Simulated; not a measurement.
# InSb: stress in a strained cell

Aim: deform InSb (equal xy, yz and zx engineering shear strains of +1 %) and compute stress, forces and field gradients with LAPW, PAW and all-electron datasets made for the crystal.

Program: an electronic-structure code. Level of theory: DFT PBEsol, scalar-relativistic. These are calculated values, not measurements.

### 1 The structure to begin with

Symmetry: F-43m, No. 216, cubic system. The conventional cell has a = 6.478 Å, b = 6.478 Å, c = 6.478 Å, α = 90.00°, β = 90.00°, γ = 90.00°. In (site symmetry -43m) has 4 Sb at 2.81 Å as nearest neighbours. Around Sb (site symmetry -43m) lie 4 In at 2.81 Å.

As a file:

```xyz
2
Lattice="0.0000 3.2391 3.2391 3.2391 0.0000 3.2391 3.2391 3.2391 0.0000" Properties=species:S:1:pos:R:3 pbc="T T T"
In    0.0000    0.0000    0.0000
Sb    4.8586    4.8587    4.8587
```

Atoms are numbered in the order of the input: In1, Sb2.

### 2 After the deformation

Space group F-43m before, R3m after.

### 3 All-electron LAPW

Input file input.yaml:

```yaml
crystal:
  lattice:
    - [0.032391, 3.2552955, 3.2552955]
    - [3.2552955, 0.032391, 3.2552955]
    - [3.2552955, 3.2552955, 0.032391]
  atoms:
    - { symbol: In, position: [0.0, 0.0, 0.0] }
    - { symbol: Sb, position: [0.75, 0.75, 0.75] }
kpoints:
  mp_grid: { grid: [9, 9, 9] }
  band_path:
    path:
      - [0.0, 0.0, 0.0]
      - [-0.5, -0.5, -0.5]
      - [-0.5, -0.247543133, -0.752456867]
      - [-0.247543133, 0.247543133, -0.5]
      - [0.0, 0.0, -0.5]
      - [0.0, 0.0, 0.0]
      - [0.0, 0.3737715665, -0.3737715665]
      - [-0.3737715665, 0.0, -0.6262284335]
      - [-0.5, 0.0, -0.5]
    npoints: 5
scf:
  occupations: { method: fermi_dirac, width: 0.05 }
hamiltonian:
  xc: pbesol
  pseudopotentials: { kind: all_electron, lapw: { basis_error: 0.00025 } }
output:
  forces: true
  stress: true
  eigenvalues: true
```

Command:

```bash
> dft run input.yaml --threads 1 --pin off --max-ram 3072MiB --backend cpu --events-out ev --progress --plain --runs-dir out
```

Output:

```text
LAPW: plane waves up to 8.834 Å⁻¹, error target 2.5e-4 eV per atom; small_component_spin mean_spin; In in spheres of 1.402 Å, 21 of its electrons in bands, Dirac shells []; Sb in spheres of 1.394 Å, 23 of its electrons in bands, Dirac shells []
Engine: dft
Pseudopotentials: kind: all_electron
Pseudopotential: In, LAPW, valence charge 21, Koelling and Harmon's equation, gaussian nucleus
Pseudopotential: Sb, LAPW, valence charge 23, Koelling and Harmon's equation, gaussian nucleus
Functional definition: PBEsol
  exchange = pbesol_x
  correlation = pbesol_c
Crystal: 2 atoms, lattice volume = 67.963 Å³
Basis set: ecut = 297.3185245935951 eV, 779 PW (Γ), exchange–correlation at level 2
Bands: 27, of which v1, the nominal top of the filled ones, is band 22 counted from 1 (21 counted from 0)
Symmetry: 6 space group operations
Space group: R3m (ITA 160), of the structure as read, at distance tolerance 4.1e-5 Å
k-points: 85 of 729 (time reversal used)
Non-local potential: In, projectors of the file, none
Non-local potential: Sb, projectors of the file, none
Initial density: superposition of atomic densities (chi_scale 0.1, normalization cell, long waves kept (reshape's long-wave potential 0.00 eV rms))
Initial wavefunctions: plane waves of lowest kinetic energy (no species holds an atomic orbital)
Functional: x = pbesol(κ = 0.804, μ = 0.12345679012345678), c = pbesol(β = 0.046)
iter 1 solved again at ethr=8.28e-4 eV; its pass at ethr=1.00e-1 eV (dr2=3.64e-1 eV) is discarded
SCF iter   1: F=—  HF=-336265.645727 eV  |F-HF|=—  |Δ(HF+E_count)|=         —  Δρ=1.89e-2  dr2=3.66e-1  ethr=8.28e-4  ⟨swp⟩=2.5  Hψ=14761  notcnv=0
preconditioner: auto → none  [insulator: Δε(μ)=0.665 eV  Ē_g=14.356 eV  σ=0.050 eV  W_gap=0.76  n_scr=14 (ndim 8)  ℏωp=19.1 eV  f_vac=0.145  D(μ)=0.05/eV (n_scr^D=0)  ε∞_Penn≈2.8]
SCF iter   2: F=—  HF=-336265.533156 eV  |F-HF|=—  |Δ(HF+E_count)|=   1.13e-1  Δρ=7.59e-3  dr2=4.21e-2  ethr=8.28e-4  ⟨swp⟩=2.1  Hψ=6814  notcnv=0
SCF iter   3: F=—  HF=-336265.522056 eV  |F-HF|=—  |Δ(HF+E_count)|=   1.11e-2  Δρ=3.16e-3  dr2=7.43e-3  ethr=9.56e-5  ⟨swp⟩=2.0  Hψ=6603  notcnv=0
iter 4 solved again at ethr=1.40e-7 eV; its pass at ethr=1.69e-5 eV (dr2=6.16e-5 eV) is discarded
SCF iter   4: F=—  HF=-336265.520668 eV  |F-HF|=—  |Δ(HF+E_count)|=         —  Δρ=3.27e-4  dr2=6.18e-5  ethr=1.40e-7  ⟨swp⟩=2.5  Hψ=11184  notcnv=0
the basis was enlarged: its passes take 459.8 KiB over the memory plan, 1 of 1 planned eigensolver slots
SCF iter   5: F=—  HF=-336265.520685 eV  |F-HF|=—  |Δ(HF+E_count)|=   1.68e-5  Δρ=7.24e-5  dr2=3.03e-6  ethr=1.40e-7  ⟨swp⟩=3.0  Hψ=6541  notcnv=0
SCF iter   6: F=—  HF=-336265.520690 eV  |F-HF|=—  |Δ(HF+E_count)|=   5.25e-6  Δρ=1.51e-5  dr2=2.49e-7  ethr=6.90e-9  ⟨swp⟩=3.0  Hψ=6719  notcnv=0
SCF iter   7: F=-336265.520690 eV  HF=-336265.520690 eV  |F-HF|=1.64e-8  |Δ(HF+E_count)|=   9.07e-8  Δρ=4.49e-6  dr2=2.05e-8  ethr=5.66e-10  ⟨swp⟩=3.0  Hψ=6567  notcnv=0
SCF 1 converged in 7 iterations: F = -336265.520690 eV  dr2 = 2.05e-8
NSCF: frozen V_eff on 41 k-points
SCF converged after 7 iterations
Free energy (F): -336265.520690 eV
Harris-Foulkes:  -336265.520690 eV  (|F-HF|=1.64e-8)
Internal energy: -336265.520268 eV  (E = F + TS)
E sigma→0 (E₀):  -336265.520479 eV
Entropy (-TS):   -0.000422 eV (-0.211 meV/atom)
Fermi energy:    9.744294 eV
--- Per-component energies (eV) ---
  E_band       = -1580.289738
  E_kinetic    = 353675.017589
  E_xc         = -8846.152985
  E_electrostatic = -681094.384872  (all electrons and nuclei)
  E_smearing   = -0.000422  (= −TS)
  E_closure    = 0.000000  (closes the sum)
  E_atoms      = -336257.859934  (free atoms, spherical and without spin; not in F)
  Σ components = -336265.520690   (vs F -336265.520690, Δ=0.00e0)
  Basis errors (estimates in eV, not in F): energy 1.0e-4 per atom: plane waves 9.2e-5 (5.6e-5 summed), levels above the bands 2.9e-60, relativity 6.3e-9, radial functions 1.0e-5, core shells 1.3e-7; eigenvalues (radial functions only) 2.3e-7; not estimated: angular momenta, meshes, grids; target (lapw.basis_error) 2.5e-4; muffin-tin radii In 1.402 Å, Sb 1.394 Å
--- Forces (eV/Å), atoms counted from 1 ---
  atom   1  In    -0.07475943    -0.07475943    -0.07475943
  atom   2  Sb     0.07476894     0.07476894     0.07476894
  max |Σ_I F_I| component: 9.51e-6 eV/Å
--- Stress (GPa, compression-positive) ---
        0.878945      -0.474703      -0.474703
       -0.474703       0.878945      -0.474703
       -0.474703      -0.474703       0.878945
  P = ⅓ Tr σ = 0.8789 GPa (8.789 kbar)
--- Band table (eV; the first three rows and the last of 85) ---
  k-point 0: bands = ["-133.8798", "-105.5964", "-86.9058", "-86.9048", "-86.9048", "-64.1201", "-64.1187", "-64.1187", "-18.8335", "-18.8335", "-18.8313", "-18.8154", "-18.8154", "-4.8569", "-4.8569", "-4.8515", "-4.7681", "-4.7681", "-1.0685", "9.4111", "9.6677", "9.6994", "9.6994", "12.5260", "12.6886", "12.6886", "15.2675"]
  k-point 1: bands = ["-133.8798", "-105.5964", "-86.9058", "-86.9048", "-86.9048", "-64.1201", "-64.1187", "-64.1187", "-18.8335", "-18.8334", "-18.8312", "-18.8153", "-18.8153", "-4.8630", "-4.8541", "-4.8489", "-4.7684", "-4.7684", "-0.9546", "8.0106", "9.4925", "9.5233", "10.5209", "12.7846", "12.9179", "12.9290", "15.9386"]
  k-point 2: bands = ["-133.8798", "-105.5964", "-86.9058", "-86.9048", "-86.9048", "-64.1201", "-64.1187", "-64.1187", "-18.8335", "-18.8330", "-18.8309", "-18.8152", "-18.8151", "-4.8783", "-4.8472", "-4.8425", "-4.7689", "-4.7686", "-0.6291", "6.4222", "9.1493", "9.1683", "10.5360", "13.2115", "13.3547", "14.0172", "16.5038"]
  k-point 84: bands = ["-133.8798", "-105.5964", "-86.9058", "-86.9048", "-86.9048", "-64.1201", "-64.1187", "-64.1187", "-18.8327", "-18.8325", "-18.8312", "-18.8149", "-18.8148", "-4.9025", "-4.8353", "-4.8351", "-4.7685", "-4.7673", "0.3170", "4.1091", "7.8867", "8.5936", "11.0584", "13.3247", "13.8571", "16.0685", "17.4105"]
```

It took 78 s on 1 thread of Arm Neoverse V2, shared host; peak memory 0.55 GiB.

Result: pressure 0.88 GPa; no gap; largest force 0.130 eV/Å.

### 4 PAW with frozen cores

Input file input.yaml:

```yaml
crystal:
  lattice:
    - [0.032391, 3.2552955, 3.2552955]
    - [3.2552955, 0.032391, 3.2552955]
    - [3.2552955, 3.2552955, 0.032391]
  atoms:
    - { symbol: In, position: [0.0, 0.0, 0.0] }
    - { symbol: Sb, position: [0.75, 0.75, 0.75] }
kpoints:
  mp_grid: { grid: [9, 9, 9] }
scf:
  occupations: { method: fermi_dirac, width: 0.05 }
hamiltonian:
  xc: pbesol
  pseudopotentials: { kind: paw }
output:
  forces: true
  stress: true
  eigenvalues: true
  efg: { contact_densities: true }
  write_density: true
  write_potential: true
  elf: true
  volumetric_format: npy
```

Command:

```bash
> dft run input.yaml --threads 1 --pin off --max-ram 3072MiB --backend cpu --events-out ev --progress --plain --runs-dir out
```

Output:

```text
In, Sb: output.efg is read without spin–orbit coupling, which moves field gradients at and beside such atoms by some per cent and up to a factor of two; PAW files take it under magnetization.noncollinear and magnetization.spin_orbit
Engine: dft
Pseudopotentials: kind: paw
Pseudopotential: In, paw, valence charge 13, recommended cutoff 420 eV (normal)
Pseudopotential: Sb, paw, valence charge 15, recommended cutoff 420 eV (normal)
Functional definition: PBEsol
  exchange = pbesol_x
  correlation = pbesol_c
Crystal: 2 atoms, lattice volume = 67.963 Å³
Basis set: ecut = 420 eV, 1363 PW (Γ), exchange–correlation on 64×64×64 points (8 copies of the dense FFT grid, shifted against one another)
Bands: 18, of which v1, the nominal top of the filled ones, is band 14 counted from 1 (13 counted from 0)
Symmetry: 6 space group operations
Space group: R3m (ITA 160), of the structure as read, at distance tolerance 4.1e-5 Å
k-points: 85 of 729 (time reversal used)
Non-local potential: In, projectors of the file, l = 0: 2, l = 1: 2, l = 2: 2, l = 3: 2
Non-local potential: Sb, projectors of the file, l = 0: 2, l = 1: 2, l = 2: 2, l = 3: 2
PAW form: soft (Blöchl's): semilocal exchange-correlation on the pseudo side does not see the compensation charge
PAW frozen core: In, regenerated for the run's functional, and the local potential with it (the file was generated under x = pbe(κ = 0.804, μ = 0.2195149727645171), c = pbe(β = 0.06672455060314922))
PAW frozen core: Sb, regenerated for the run's functional, and the local potential with it (the file was generated under x = pbe(κ = 0.804, μ = 0.2195149727645171), c = pbe(β = 0.06672455060314922))
PAW one-centre angular grid: In, 590 points (default); XC on 64 Gauss nodes
PAW one-centre angular grid: Sb, 590 points (default); XC on 64 Gauss nodes
Initial density: superposition of atomic densities (neutral atoms: chi_scale 0, normalization atom), corrected by the library's trained network
Initial wavefunctions: pseudopotential atomic-orbital guess
Functional: x = pbesol(κ = 0.804, μ = 0.12345679012345678), c = pbesol(β = 0.046)
SCF iter   1: F=—  HF=-11933.646981 eV  |F-HF|=—  |Δ(HF+E_count)|=         —  Δρ=3.41e-3  dr2=1.25e-2  ethr=1.77e-3  ⟨swp⟩=6.0  Hψ=8033  notcnv=0
preconditioner: auto → none  [insulator: Δε(μ)=0.425 eV  Ē_g=13.944 eV  σ=0.050 eV  W_gap=0.70  n_scr=14 (ndim 8)  ℏωp=19.1 eV  f_vac=0.110  D(μ)=0.04/eV (n_scr^D=0)  ε∞_Penn≈2.9]
SCF iter   2: F=—  HF=-11933.641080 eV  |F-HF|=—  |Δ(HF+E_count)|=   5.90e-3  Δρ=1.31e-3  dr2=8.80e-4  ethr=4.46e-5  ⟨swp⟩=2.2  Hψ=3038  notcnv=0
SCF iter   3: F=—  HF=-11933.641253 eV  |F-HF|=—  |Δ(HF+E_count)|=   1.73e-4  Δρ=4.38e-4  dr2=1.26e-4  ethr=3.14e-6  ⟨swp⟩=2.0  Hψ=2296  notcnv=0
SCF iter   4: F=—  HF=-11933.641282 eV  |F-HF|=—  |Δ(HF+E_count)|=   2.88e-5  Δρ=1.79e-4  dr2=1.58e-5  ethr=4.50e-7  ⟨swp⟩=2.0  Hψ=2296  notcnv=0
SCF iter   5: F=—  HF=-11933.641303 eV  |F-HF|=—  |Δ(HF+E_count)|=   2.11e-5  Δρ=3.54e-5  dr2=5.86e-7  ethr=5.64e-8  ⟨swp⟩=3.0  Hψ=2302  notcnv=0
SCF iter   6: F=-11933.641303 eV  HF=-11933.641303 eV  |F-HF|=6.64e-10  |Δ(HF+E_count)|=   7.77e-8  Δρ=9.65e-6  dr2=4.67e-8  ethr=3.57e-10  ⟨swp⟩=11.4  Hψ=11676  notcnv=0
SCF 1 converged in 6 iterations: F = -11933.641303 eV  dr2 = 4.67e-8
SCF converged after 6 iterations
Free energy (F): -11933.641303 eV
Harris-Foulkes:  -11933.641303 eV  (|F-HF|=6.64e-10)
Internal energy: -11933.640881 eV  (E = F + TS)
E sigma→0 (E₀):  -11933.641092 eV
Entropy (-TS):   -0.000422 eV (-0.211 meV/atom)
Fermi energy:    7.301048 eV
--- Per-component energies (eV) ---
  E_band       = -263.628975
  E_kinetic    = 451.523862
  E_local      = -3203.141306  (includes V_loc(G=0)·N_el)
  E_nonlocal   = 733.075190
  E_hartree    = 1375.205522
  E_xc         = -350.843314
  E_vxc        = -196.411800  (∫ρ·V_xc dr)
  E_paw        = -8584.848997  (= ΣΔE_a)
  E_vpaw       = -799.097690  (= ΣTr[D̂ρ^β])
  E_aug_tail   = 0.000023  (compensation charges beyond the density's cutoff)
  E_ewald      = -2355.179620
  E_core_change = 0.567760  (= ΣΔE_core)
  E_smearing   = -0.000422  (= −TS)
  E_closure    = 0.000000  (closes the sum)
  Σ components = -11933.641303   (vs F -11933.641303, Δ=0.00e0)
--- Forces (eV/Å), atoms counted from 1 ---
  atom   1  In    -0.07482059    -0.07482059    -0.07482059
  atom   2  Sb     0.07482027     0.07482027     0.07482027
  max |Σ_I F_I| component: 3.20e-7 eV/Å
--- Stress (GPa, compression-positive) ---
        0.870927      -0.475039      -0.475039
       -0.475039       0.870927      -0.475039
       -0.475039      -0.475039       0.870927
  P = ⅓ Tr σ = 0.8709 GPa (8.709 kbar)
--- PAW observables at the nuclei: V_zz in 10²¹ V/m², potentials from the cell's mean, atoms counted from 1 ---
  atom   1  In V_zz =    +1.367307   η = 0.0000   by run symmetry: allowed
            electrostatic potential = -7936.446774 V   contact ρ = 1131370.473192 e/Å³
  atom   2  Sb V_zz =    +1.085976   η = 0.0000   by run symmetry: allowed
            electrostatic potential = -8407.415894 V   contact ρ = 1348142.094940 e/Å³
--- Band table (eV; the first three rows and the last of 85) ---
  k-point 0: bands = ["-21.2781", "-21.2781", "-21.2761", "-21.2601", "-21.2601", "-7.3014", "-7.3014", "-7.2961", "-7.2127", "-7.2127", "-3.5122", "6.9652", "7.2244", "7.2562", "7.2562", "10.0822", "10.2447", "10.2447"]
  k-point 1: bands = ["-21.2781", "-21.2780", "-21.2759", "-21.2600", "-21.2600", "-7.3074", "-7.2985", "-7.2934", "-7.2130", "-7.2129", "-3.3981", "5.5665", "7.0493", "7.0801", "8.0760", "10.3408", "10.4742", "10.4851"]
  k-point 2: bands = ["-21.2781", "-21.2777", "-21.2756", "-21.2599", "-21.2598", "-7.3228", "-7.2917", "-7.2870", "-7.2134", "-7.2132", "-3.0726", "3.9787", "6.7060", "6.7250", "8.0913", "10.7677", "10.9109", "11.5733"]
  k-point 84: bands = ["-21.2773", "-21.2771", "-21.2759", "-21.2596", "-21.2595", "-7.3471", "-7.2797", "-7.2795", "-7.2131", "-7.2119", "-2.1265", "1.6664", "5.4434", "6.1503", "8.6139", "10.8811", "11.4133", "13.6265"]
```

Run time: 17 s. Hardware: 1 thread of Arm Neoverse V2, shared host; peak memory 0.47 GiB.

In short: pressure 0.87 GPa; no gap; largest force 0.130 eV/Å; Vzz In1 1.37 (η = 0.00), Sb2 1.09 (η = 0.00) (10²¹ V/m²).

The fields are shown in the conventional cell of this run's space group, carried over from its grid by interpolation.

Density in a lattice plane of the grid's cell (edges 4.56 and 11.33 Å, at 0.000 of the third edge), which holds In and Sb.

Ten even steps from ' ' (0.01 e/Å³) to '@' (23.12 e/Å³):
```
..                  
                    
                    
                    
                    
                    
                    
                    
                    
                    
                    
                    
                    
..                  
@@--              --
..                  
                    
                    
..                  
++::              ::
```
Columns run along the first of these edges and rows up along the second, over one cell in 10 and 20 even steps from the bottom left corner. Atoms in the plane (fractional): In at (0.00, 0.00), Sb at (1.00, 0.25).

ELF in the same plane.

Ten even steps from '0' (0.00) to '9' (0.65):
```
1337888733
3357878753
2235676532
0002343200
0001333100
0014555410
0036777630
0037999730
0026898620
0013676310
0001333100
4432333234
6786434687
1369535963
0059535950
1367313763
8885101588
4452000254
1333323333
0035777530
```
Columns run along the first of these edges and rows up along the second, over one cell in 10 and 20 even steps from the bottom left corner. Atoms in the plane (fractional): In at (0.00, 0.00), Sb at (1.00, 0.25).

Both are smooth fields of the valence electrons: close to the nuclei they are not physical.

Maxima of ELF outside the ion cores: 0.65 on the Sb–In line, 1.3 Å from Sb.

(Part 1 of 2 ends here.)
